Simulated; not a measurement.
**ZrN+ (singlet): PBE, r2SCAN, PBE0, B3LYP, wB97M-V, B2PLYP, RPA-PBE over vertical gaps between states, def2-SVP**

How well do these functionals follow the top wave-function level for ZrN+ (singlet) over vertical gaps between states?

Computed with an electronic-structure code, Gaussian basis. Level: def2-SVP, all electrons in the functionals, frozen cores in the correlation of double hybrids and RPA.

Plan: PBE, r2SCAN, PBE0, B3LYP, wB97M-V, B2PLYP, RPA-PBE, at charge 1, singlet; charge 1, triplet.

13 further runs of the same task are left out: 6 for a known fault of the program, 3 that didn't finish, 4 set aside as unsound or not needed.

### 1 The system

The geometry is a PBE0/def2-TZVP stationary point (not a proven minimum). No spin-orbit coupling is included. Elements past krypton take def2 core potentials.

2 atoms, charge 1, spin multiplicity 1.

Atoms are counted from 1 here; the program's logs count them from 0.

Bond lengths: Zr1–N2 1.647 Å.

No dispersion term is added; wB97M-V holds VV10 nonlocal correlation. B3LYP takes the VWN-RPA correlation.

The geometry shown and the zero of energy belong to the point charge 1, singlet. The yardstick, RCCSD(T), and other wave-function levels (R restricted, U unrestricted, valence and pair active spaces) come from earlier runs.

### 2 PBE, charge 1, singlet

in.yaml reads:

```yaml
crystal:
  periodic: [false, false, false]
  atoms:
    - {symbol: Zr, position_ang: [0.000000, 0.000000, 0.000000]}
    - {symbol: N, position_ang: [0.000000, 0.000000, 1.647000]}
basis:
  gaussian: {orbitals: def2-SVP}
total_charge: 1
hamiltonian: {xc: {name: PBE}}
output: {orbitals: {seedname: orbitals}}
```

Started as:

```
$ dft run in.yaml --threads 1 --pin off --events-out ev --progress --plain --max-ram 2393MiB
```

What it wrote:

```text
Functional definition: PBE
  name "PBE"
  cite "Perdew, Burke & Ernzerhof, Phys. Rev. Lett. 77, 3865 (1996) doi:10.1103/PhysRevLett.77.3865"
  parent pbe
  parameter kappa = 0.804
  parameter beta = 0.06672455060314922
  exchange = pbe_x(kappa = kappa, mu = beta*pi^2/3)
  correlation = pbe_c(beta = beta)
450 factors; their error is unknown
mean field evaluation 1: about -2707.6606 eV, gradient 1.5e2 eV
mean field evaluation 2: about -2458.0635 eV, gradient 2.0e2 eV
mean field evaluation 4: about -2731.6092 eV, gradient 1.1e2 eV
mean field evaluation 8: about -2742.5939 eV, gradient 8.7e1 eV
mean field evaluation 16: about -2758.1540 eV, gradient 2.4e-5 eV
mean field -2758.15404060 eV, -101.3602914479 hartree, gradient 2.4e-5 eV, S^2 0.000000; 0 other end points of the search recorded, 0 dependent functions left out
reference -2758.15409886 eV, -101.3602935892 hartree; 9, 9 occupied and 36, 36 virtual orbitals, 450 factors
Total energy: -2758.15409886 eV, -101.3602935892 hartree
```

Run time: 0.84 s. Hardware: 1 thread of Arm Neoverse V2, shared host.

### 3 PBE, charge 1, triplet

in.yaml: that of step 2 with these lines changed.

```diff
@@ -8,2 +8,3 @@
 total_charge: 1
+magnetization: {spin_polarized: true, initial_magnetization: 2}
 hamiltonian: {xc: {name: PBE}}
```

The command is unchanged.

What it wrote:

```text
Functional definition: PBE
  name "PBE"
  cite "Perdew, Burke & Ernzerhof, Phys. Rev. Lett. 77, 3865 (1996) doi:10.1103/PhysRevLett.77.3865"
  parent pbe
  parameter kappa = 0.804
  parameter beta = 0.06672455060314922
  exchange = pbe_x(kappa = kappa, mu = beta*pi^2/3)
  correlation = pbe_c(beta = beta)
450 factors; their error is unknown
mean field evaluation 1: about -2730.7495 eV, gradient 7.3e1 eV
mean field evaluation 2: about -2523.3854 eV, gradient 1.5e2 eV
mean field evaluation 4: about -2749.8295 eV, gradient 3.5e1 eV
mean field evaluation 8: about -2756.0569 eV, gradient 2.1e-1 eV
mean field evaluation 16: about -2756.0432 eV, gradient 4.4e-3 eV
mean field evaluation 32: about -2755.6992 eV, gradient 5.4e0 eV
mean field evaluation 64: about -2755.1448 eV, gradient 4.9e-1 eV
mean field evaluation 96: about -2755.8945 eV, gradient 1.5e0 eV
mean field -2756.04318848 eV, -101.2827190633 hartree, gradient 3.9e-6 eV, S^2 2.002338; 12 other end points of the search recorded, 0 dependent functions left out
reference -2756.04325430 eV, -101.2827214824 hartree; 10, 8 occupied and 35, 37 virtual orbitals, 450 factors
Total energy: -2756.04325430 eV, -101.2827214824 hartree
```

It took 9.5 s on 1 thread of Arm Neoverse V2, shared host.

From the report: ⟨S²⟩ of the determinant 2.002 (pure triplet: 2.00).

From charge 1, singlet: +48.7 kcal/mol.

### 4 r2SCAN, charge 1, singlet

in.yaml: that of step 3 with these lines changed.

```diff
@@ -8,4 +8,3 @@
 total_charge: 1
-magnetization: {spin_polarized: true, initial_magnetization: 2}
-hamiltonian: {xc: {name: PBE}}
-output: {orbitals: {seedname: orbitals}}
+hamiltonian: {xc: {name: r2SCAN}}
+output: {forces: true}
```

Same command.

What it wrote:

```text
Functional definition: r2SCAN
  name "r2SCAN"
  cite "Furness, Kaplan, Ning, Perdew & Sun, J. Phys. Chem. Lett. 11, 8208 (2020) doi:10.1021/acs.jpclett.0c02405"
  cite "Furness, Kaplan, Ning, Perdew & Sun, J. Phys. Chem. Lett. 11, 9248 (2020) doi:10.1021/acs.jpclett.0c03077"
  parent r2scan
  parameter k0 = 0.174
  parameter k1 = 0.065
  parameter a1 = 4.9479
  exchange = r2scan_x(k0 = k0, k1 = k1, a1 = a1)
  correlation = r2scan_c
450 factors; their error is unknown
mean field evaluation 1: about -2714.0501 eV, gradient 1.4e2 eV
mean field evaluation 2: about -2481.4421 eV, gradient 2.0e2 eV
mean field evaluation 4: about -2751.3096 eV, gradient 6.2e1 eV
mean field evaluation 8: about -2758.8339 eV, gradient 8.8e0 eV
mean field evaluation 16: about -2758.9879 eV, gradient 3.1e-4 eV
mean field -2758.98791174 eV, -101.3909356474 hartree, gradient 1.3e-5 eV, S^2 0.000000; 0 other end points of the search recorded, 0 dependent functions left out
the calculation of the forces begins
reference -2758.98793543 eV, -101.3909365180 hartree; 9, 9 occupied and 36, 36 virtual orbitals, 450 factors
Total energy: -2758.98793543 eV, -101.3909365180 hartree
Atom 0 at     0.000000     0.000000     0.000000 Å, force     0.000000    -0.000000    -0.961162 eV/Å
Atom 1 at     0.000000     0.000000     1.647000 Å, force    -0.000000     0.000000     0.961162 eV/Å
Dipole moment:    -0.000000     0.000000    -1.274803 e Å
```

Wall time 2 s (1 thread of Arm Neoverse V2, shared host).

### 5 r2SCAN, charge 1, triplet

in.yaml: that of step 4 with these lines changed.

```diff
@@ -8,3 +8,3 @@
 total_charge: 1
+magnetization: {spin_polarized: true, initial_magnetization: 2}
 hamiltonian: {xc: {name: r2SCAN}}
-output: {forces: true}
```

The command is unchanged.

What it wrote:

```text
Functional definition: r2SCAN
  name "r2SCAN"
  cite "Furness, Kaplan, Ning, Perdew & Sun, J. Phys. Chem. Lett. 11, 8208 (2020) doi:10.1021/acs.jpclett.0c02405"
  cite "Furness, Kaplan, Ning, Perdew & Sun, J. Phys. Chem. Lett. 11, 9248 (2020) doi:10.1021/acs.jpclett.0c03077"
  parent r2scan
  parameter k0 = 0.174
  parameter k1 = 0.065
  parameter a1 = 4.9479
  exchange = r2scan_x(k0 = k0, k1 = k1, a1 = a1)
  correlation = r2scan_c
450 factors; their error is unknown
mean field evaluation 1: about -2735.3342 eV, gradient 6.8e1 eV
mean field evaluation 2: about -2562.0147 eV, gradient 1.5e2 eV
mean field evaluation 4: about -2755.3669 eV, gradient 1.9e1 eV
mean field evaluation 8: about -2757.2161 eV, gradient 2.5e-2 eV
mean field evaluation 16: about -2757.2023 eV, gradient 4.9e-4 eV
mean field evaluation 32: about -2757.1855 eV, gradient 6.3e-2 eV
mean field evaluation 64: about -2757.0257 eV, gradient 1.2e0 eV
mean field -2757.20226951 eV, -101.3253145055 hartree, gradient 4.6e-6 eV, S^2 2.005150; 9 other end points of the search recorded, 0 dependent functions left out
reference -2757.20230252 eV, -101.3253157186 hartree; 10, 8 occupied and 35, 37 virtual orbitals, 450 factors
Total energy: -2757.20230252 eV, -101.3253157186 hartree
```

It took 13 s on 1 thread of Arm Neoverse V2, shared host.

From the report: ⟨S²⟩ of the determinant 2.005 (pure triplet: 2.00).

From charge 1, singlet: +41.2 kcal/mol.

### 6 PBE0, charge 1, singlet

in.yaml: that of step 5 with these lines changed.

```diff
@@ -8,3 +8,3 @@
 total_charge: 1
-magnetization: {spin_polarized: true, initial_magnetization: 2}
-hamiltonian: {xc: {name: r2SCAN}}
+hamiltonian: {xc: {name: PBE0}}
+output: {forces: true, orbitals: {seedname: orbitals}}
```

The command is unchanged.

What it wrote:

```text
Functional definition: PBE0
  name "PBE0"
  cite "Adamo & Barone, J. Chem. Phys. 110, 6158 (1999) doi:10.1063/1.478522"
  cite "Perdew, Burke & Ernzerhof, Phys. Rev. Lett. 77, 3865 (1996) doi:10.1103/PhysRevLett.77.3865"
  parent pbe
  parameter a = 0.25
  parameter kappa = 0.804
  parameter beta = 0.06672455060314922
  exchange = (1 - a)*pbe_x(kappa = kappa, mu = beta*pi^2/3) + a*exact_x
  correlation = pbe_c(beta = beta)
470 factors; integrals over basis functions are off by at most 9.9e-4 eV
mean field evaluation 1: about -2714.0426 eV, gradient 1.4e2 eV
mean field evaluation 2: about -2487.4752 eV, gradient 2.1e2 eV
mean field evaluation 4: about -2751.8511 eV, gradient 5.2e1 eV
mean field evaluation 8: about -2757.2406 eV, gradient 1.0e0 eV
mean field evaluation 16: about -2757.2439 eV, gradient 9.3e-6 eV
mean field -2757.24392332 eV, -101.3268452551 hartree, gradient 9.1e-6 eV, S^2 0.000000; 0 other end points of the search recorded, 0 dependent functions left out
the calculation of the forces begins
reference -2757.24396821 eV, -101.3268469045 hartree; 9, 9 occupied and 36, 36 virtual orbitals, 470 factors
Total energy: -2757.24396821 eV, -101.3268469045 hartree
Atom 0 at     0.000000     0.000000     0.000000 Å, force     0.000000     0.000000     0.021578 eV/Å
Atom 1 at     0.000000     0.000000     1.647000 Å, force    -0.000000    -0.000000    -0.021578 eV/Å
Dipole moment:    -0.000000     0.000000    -1.285143 e Å
```

It took 0.99 s on 1 thread of Arm Neoverse V2, shared host.

### 7 PBE0, charge 1, triplet

in.yaml: that of step 6 with these lines changed.

```diff
@@ -8,3 +8,4 @@
 total_charge: 1
+magnetization: {spin_polarized: true, initial_magnetization: 2}
 hamiltonian: {xc: {name: PBE0}}
-output: {forces: true, orbitals: {seedname: orbitals}}
+output: {orbitals: {seedname: orbitals}}
```

The command is unchanged.

What it wrote:

```text
Functional definition: PBE0
  name "PBE0"
  cite "Adamo & Barone, J. Chem. Phys. 110, 6158 (1999) doi:10.1063/1.478522"
  cite "Perdew, Burke & Ernzerhof, Phys. Rev. Lett. 77, 3865 (1996) doi:10.1103/PhysRevLett.77.3865"
  parent pbe
  parameter a = 0.25
  parameter kappa = 0.804
  parameter beta = 0.06672455060314922
  exchange = (1 - a)*pbe_x(kappa = kappa, mu = beta*pi^2/3) + a*exact_x
  correlation = pbe_c(beta = beta)
470 factors; integrals over basis functions are off by at most 9.9e-4 eV
mean field evaluation 1: about -2732.2360 eV, gradient 6.9e1 eV
mean field evaluation 2: about -2568.4881 eV, gradient 1.5e2 eV
mean field evaluation 4: about -2754.5615 eV, gradient 8.4e0 eV
mean field evaluation 8: about -2754.9877 eV, gradient 4.0e-1 eV
mean field evaluation 16: about -2755.3758 eV, gradient 3.3e-1 eV
mean field evaluation 32: about -2755.3725 eV, gradient 6.3e-1 eV
mean field -2755.38408396 eV, -101.2584974192 hartree, gradient 9.1e-6 eV, S^2 2.004213; 2 other end points of the search recorded, 0 dependent functions left out
reference -2755.38413169 eV, -101.2584991730 hartree; 10, 8 occupied and 35, 37 virtual orbitals, 470 factors
Total energy: -2755.38413169 eV, -101.2584991730 hartree
```

It took 3.5 s on 1 thread of Arm Neoverse V2, shared host.

From the report: ⟨S²⟩ of the determinant 2.004 (pure triplet: 2.00).

From charge 1, singlet: +42.9 kcal/mol.

### 8 B3LYP, charge 1, singlet

in.yaml: that of step 7 with these lines changed.

```diff
@@ -8,4 +8,2 @@
 total_charge: 1
-magnetization: {spin_polarized: true, initial_magnetization: 2}
-hamiltonian: {xc: {name: PBE0}}
-output: {orbitals: {seedname: orbitals}}
+hamiltonian: {xc: {name: B3LYP}}
```

The command is unchanged.

What it wrote:

```text
Functional definition: B3LYP
  name "B3LYP"
  cite "Stephens, Devlin, Chabalowski & Frisch, J. Phys. Chem. 98, 11623 (1994) doi:10.1021/j100096a001"
  cite "Becke, Phys. Rev. A 38, 3098 (1988) doi:10.1103/PhysRevA.38.3098"
  cite "Lee, Yang & Parr, Phys. Rev. B 37, 785 (1988) doi:10.1103/PhysRevB.37.785"
  cite "Vosko, Wilk & Nusair, Can. J. Phys. 58, 1200 (1980) doi:10.1139/p80-159"
  parameter a0 = 0.2
  parameter ax = 0.72
  parameter ac = 0.81
  exchange = (1 - a0 - ax)*slater_x + ax*b88_x + a0*exact_x
  correlation = (1 - ac)*vwn_rpa_c + ac*lyp_c
494 factors; their error is unknown
mean field evaluation 1: about -2713.0877 eV, gradient 1.4e2 eV
mean field evaluation 2: about -2475.2026 eV, gradient 2.1e2 eV
mean field evaluation 4: about -2748.8782 eV, gradient 7.3e1 eV
mean field evaluation 8: about -2759.5638 eV, gradient 2.1e0 eV
mean field evaluation 16: about -2759.5908 eV, gradient 4.3e-5 eV
mean field -2759.59082359 eV, -101.4130922489 hartree, gradient 4.3e-5 eV, S^2 0.000000; 0 other end points of the search recorded, 0 dependent functions left out
reference -2759.59105958 eV, -101.4131009217 hartree; 9, 9 occupied and 36, 36 virtual orbitals, 494 factors
Total energy: -2759.59105958 eV, -101.4131009217 hartree
```

Wall time 0.75 s (1 thread of Arm Neoverse V2, shared host).

### 9 B3LYP, charge 1, triplet

in.yaml: that of step 8 with these lines changed.

```diff
@@ -8,2 +8,3 @@
 total_charge: 1
+magnetization: {spin_polarized: true, initial_magnetization: 2}
 hamiltonian: {xc: {name: B3LYP}}
```

Launched as before.

What it wrote:

```text
Functional definition: B3LYP
  name "B3LYP"
  cite "Stephens, Devlin, Chabalowski & Frisch, J. Phys. Chem. 98, 11623 (1994) doi:10.1021/j100096a001"
  cite "Becke, Phys. Rev. A 38, 3098 (1988) doi:10.1103/PhysRevA.38.3098"
  cite "Lee, Yang & Parr, Phys. Rev. B 37, 785 (1988) doi:10.1103/PhysRevB.37.785"
  cite "Vosko, Wilk & Nusair, Can. J. Phys. 58, 1200 (1980) doi:10.1139/p80-159"
  parameter a0 = 0.2
  parameter ax = 0.72
  parameter ac = 0.81
  exchange = (1 - a0 - ax)*slater_x + ax*b88_x + a0*exact_x
  correlation = (1 - ac)*vwn_rpa_c + ac*lyp_c
470 factors; integrals over basis functions are off by at most 9.9e-4 eV
mean field evaluation 1: about -2732.6083 eV, gradient 7.2e1 eV
mean field evaluation 2: about -2537.1340 eV, gradient 1.5e2 eV
mean field evaluation 4: about -2756.4584 eV, gradient 1.3e1 eV
mean field evaluation 8: about -2757.4111 eV, gradient 4.5e-1 eV
mean field evaluation 16: about -2757.6677 eV, gradient 2.7e-1 eV
mean field evaluation 32: about -2757.6722 eV, gradient 1.6e-5 eV
mean field evaluation 64: about -2757.2094 eV, gradient 3.9e0 eV
mean field -2757.67216695 eV, -101.3425829179 hartree, gradient 6.7e-6 eV, S^2 2.003589; 3 other end points of the search recorded, 0 dependent functions left out
reference -2757.67240471 eV, -101.3425916555 hartree; 10, 8 occupied and 35, 37 virtual orbitals, 470 factors
Total energy: -2757.67240471 eV, -101.3425916555 hartree
```

Run time: 6.5 s. Hardware: 1 thread of Arm Neoverse V2, shared host.

From the report: ⟨S²⟩ of the determinant 2.004 (pure triplet: 2.00).

From charge 1, singlet: +44.2 kcal/mol.

### 10 wB97M-V, charge 1, singlet

in.yaml: that of step 9 with these lines changed.

```diff
@@ -8,3 +8,3 @@
 total_charge: 1
-magnetization: {spin_polarized: true, initial_magnetization: 2}
-hamiltonian: {xc: {name: B3LYP}}
+hamiltonian: {xc: {name: wB97M-V}}
+output: {forces: true, orbitals: {seedname: orbitals}}
```

The command is unchanged.

What it wrote:

```text
Functional definition: wB97M-V
  name "wB97M-V"
  cite "Mardirossian & Head-Gordon, J. Chem. Phys. 144, 214110 (2016) doi:10.1063/1.4952647"
  cite "Becke, J. Chem. Phys. 107, 8554 (1997) doi:10.1063/1.475007"
  cite "Vydrov & Van Voorhis, J. Chem. Phys. 133, 244103 (2010) doi:10.1063/1.3521275"
  # Of w^i u^j: cxij and so on, Table III.
  parameter omega = 0.3/bohr
  parameter cx = 0.15
  parameter cx01 = 1.007
  parameter cx10 = 0.259
  parameter css00 = 0.443
  parameter css04 = -1.437
  parameter css10 = -4.535
  parameter css20 = -3.390
  parameter css43 = 4.278
  parameter cos00 = 1.000
  parameter cos10 = 1.358
  parameter cos20 = 2.924
  parameter cos21 = -8.812
  parameter cos60 = -1.390
  parameter cos61 = 9.142
  parameter b = 6.0
  parameter c = 0.01
  gx(w, u) = 1 - cx + cx01*u + cx10*w
  gss(w, u) = css00 + css04*u^4 + css10*w + css20*w^2 + css43*w^4*u^3
  gos(w, u) = cos00 + cos10*w + (cos20 + cos21*u)*w^2 + (cos60 + cos61*u)*w^6
  exchange = spin_sum(e_x_unif_sr(omega)*gx(b97_w, b97_u_x)) + cx*exact_x_sr(omega) + exact_x_lr(omega)
  correlation = spin_sum(e_c_pw_mod_same_spin*gss(b97_w, b97_u_same))
      + integral(e_c_pw_mod_opposite_spin*gos(b97_w_opposite, b97_u_opposite)) + vv10(b, c)
470 factors; integrals over basis functions are off by at most 9.9e-4 eV
118 factors; integrals over basis functions are off by at most 7.0e-5 eV
mean field evaluation 1: about -2716.2945 eV, gradient 1.3e2 eV
mean field evaluation 2: about -2535.8239 eV, gradient 2.2e2 eV
mean field evaluation 4: about -2755.8175 eV, gradient 1.9e1 eV
mean field evaluation 8: about -2756.6479 eV, gradient 4.6e-1 eV
mean field evaluation 16: about -2756.6530 eV, gradient 1.4e-4 eV
mean field -2756.65299081 eV, -101.3051288858 hartree, gradient 4.1e-5 eV, S^2 0.000000; 0 other end points of the search recorded, 0 dependent functions left out
the calculation of the forces begins
reference -2756.65306244 eV, -101.3051315180 hartree; 9, 9 occupied and 36, 36 virtual orbitals, 470 factors
Total energy: -2756.65306244 eV, -101.3051315180 hartree
Atom 0 at     0.000000     0.000000     0.000000 Å, force    -0.000000    -0.000000     0.513793 eV/Å
Atom 1 at     0.000000     0.000000     1.647000 Å, force    -0.000000     0.000000    -0.513793 eV/Å
Dipole moment:    -0.000000     0.000000    -1.323335 e Å
```

It took 4.5 s on 1 thread of Arm Neoverse V2, shared host.

### 11 wB97M-V, charge 1, triplet

in.yaml: that of step 10 with these lines changed.

```diff
@@ -8,3 +8,4 @@
 total_charge: 1
+magnetization: {spin_polarized: true, initial_magnetization: 2}
 hamiltonian: {xc: {name: wB97M-V}}
-output: {forces: true, orbitals: {seedname: orbitals}}
+output: {orbitals: {seedname: orbitals}}
```

Launched as before.

What it wrote:

```text
Functional definition: wB97M-V
  name "wB97M-V"
  cite "Mardirossian & Head-Gordon, J. Chem. Phys. 144, 214110 (2016) doi:10.1063/1.4952647"
  cite "Becke, J. Chem. Phys. 107, 8554 (1997) doi:10.1063/1.475007"
  cite "Vydrov & Van Voorhis, J. Chem. Phys. 133, 244103 (2010) doi:10.1063/1.3521275"
  # Of w^i u^j: cxij and so on, Table III.
  parameter omega = 0.3/bohr
  parameter cx = 0.15
  parameter cx01 = 1.007
  parameter cx10 = 0.259
  parameter css00 = 0.443
  parameter css04 = -1.437
  parameter css10 = -4.535
  parameter css20 = -3.390
  parameter css43 = 4.278
  parameter cos00 = 1.000
  parameter cos10 = 1.358
  parameter cos20 = 2.924
  parameter cos21 = -8.812
  parameter cos60 = -1.390
  parameter cos61 = 9.142
  parameter b = 6.0
  parameter c = 0.01
  gx(w, u) = 1 - cx + cx01*u + cx10*w
  gss(w, u) = css00 + css04*u^4 + css10*w + css20*w^2 + css43*w^4*u^3
  gos(w, u) = cos00 + cos10*w + (cos20 + cos21*u)*w^2 + (cos60 + cos61*u)*w^6
  exchange = spin_sum(e_x_unif_sr(omega)*gx(b97_w, b97_u_x)) + cx*exact_x_sr(omega) + exact_x_lr(omega)
  correlation = spin_sum(e_c_pw_mod_same_spin*gss(b97_w, b97_u_same))
      + integral(e_c_pw_mod_opposite_spin*gos(b97_w_opposite, b97_u_opposite)) + vv10(b, c)
470 factors; integrals over basis functions are off by at most 9.9e-4 eV
118 factors; integrals over basis functions are off by at most 7.0e-5 eV
mean field evaluation 1: about -2733.8215 eV, gradient 6.5e1 eV
mean field evaluation 2: about -2640.5019 eV, gradient 1.4e2 eV
mean field evaluation 4: about -2754.0784 eV, gradient 2.6e0 eV
mean field evaluation 8: about -2754.1376 eV, gradient 3.3e-1 eV
mean field evaluation 16: about -2754.1391 eV, gradient 5.6e-3 eV
mean field evaluation 32: about -2754.6125 eV, gradient 7.4e-6 eV
mean field -2754.61254476 eV, -101.2301438767 hartree, gradient 7.8e-6 eV, S^2 2.004417; 2 other end points of the search recorded, 0 dependent functions left out
reference -2754.61261906 eV, -101.2301466069 hartree; 10, 8 occupied and 35, 37 virtual orbitals, 470 factors
Total energy: -2754.61261906 eV, -101.2301466069 hartree
```

Wall time 14 s (1 thread of Arm Neoverse V2, shared host); peak memory 0.25 GiB.

From the report: ⟨S²⟩ of the determinant 2.004 (pure triplet: 2.00).

From charge 1, singlet: +47.1 kcal/mol.

### 12 B2PLYP, charge 1, singlet

in.yaml reads:

```yaml
crystal:
  periodic: [false, false, false]
  atoms:
    - {symbol: Zr, position_ang: [0.000000, 0.000000, 0.000000]}
    - {symbol: N, position_ang: [0.000000, 0.000000, 1.647000]}
basis:
  gaussian: {orbitals: def2-SVP}
total_charge: 1
hamiltonian: {xc: {name: B2PLYP}}
correlation: {electrons: outside_noble_gas}
```

The command is unchanged.

What it wrote:

```text
Functional definition: B2PLYP
  name "B2PLYP"
  cite "Grimme, J. Chem. Phys. 124, 034108 (2006) doi:10.1063/1.2148954"
  cite "Becke, Phys. Rev. A 38, 3098 (1988) doi:10.1103/PhysRevA.38.3098"
  cite "Lee, Yang & Parr, Phys. Rev. B 37, 785 (1988) doi:10.1103/PhysRevB.37.785"
  parameter a = 0.53
  parameter c = 0.27
  exchange = (1 - a)*b88_x + a*exact_x
  correlation = (1 - c)*lyp_c + c*(mp2_os + mp2_ss)
470 factors; integrals over basis functions are off by at most 9.9e-4 eV
mean field evaluation 1: about -2713.1356 eV, gradient 1.3e2 eV
mean field evaluation 2: about -2713.1411 eV, gradient 1.3e2 eV
mean field evaluation 4: about -2743.4225 eV, gradient 5.2e1 eV
mean field evaluation 8: about -2751.2517 eV, gradient 4.6e-1 eV
mean field evaluation 16: about -2751.2554 eV, gradient 6.0e-4 eV
mean field evaluation 32: about -2722.6734 eV, gradient 2.5e1 eV
mean field evaluation 64: about -2723.4411 eV, gradient 2.1e1 eV
mean field -2751.25539889 eV, -101.1067710413 hartree, gradient 1.8e-6 eV, S^2 0.000000; 0 other end points of the search recorded, 0 dependent functions left out
5 core orbitals not correlated: weight in the atoms' cores, before any rotation towards them, 0.966 or more for the frozen orbitals, at most 0.026 for the correlated occupied ones
reference -2751.25554695 eV, -101.1067764826 hartree; 4, 4 occupied and 36, 36 virtual orbitals, 470 factors
second order -10.56244469 eV of doubles, -0.00000000 eV of singles
Total energy: -2754.10740702 eV, -101.2115804070 hartree
```

Run time: 2.1 s. Hardware: 1 thread of Arm Neoverse V2, shared host.

(Part 1 of 2 ends here.)
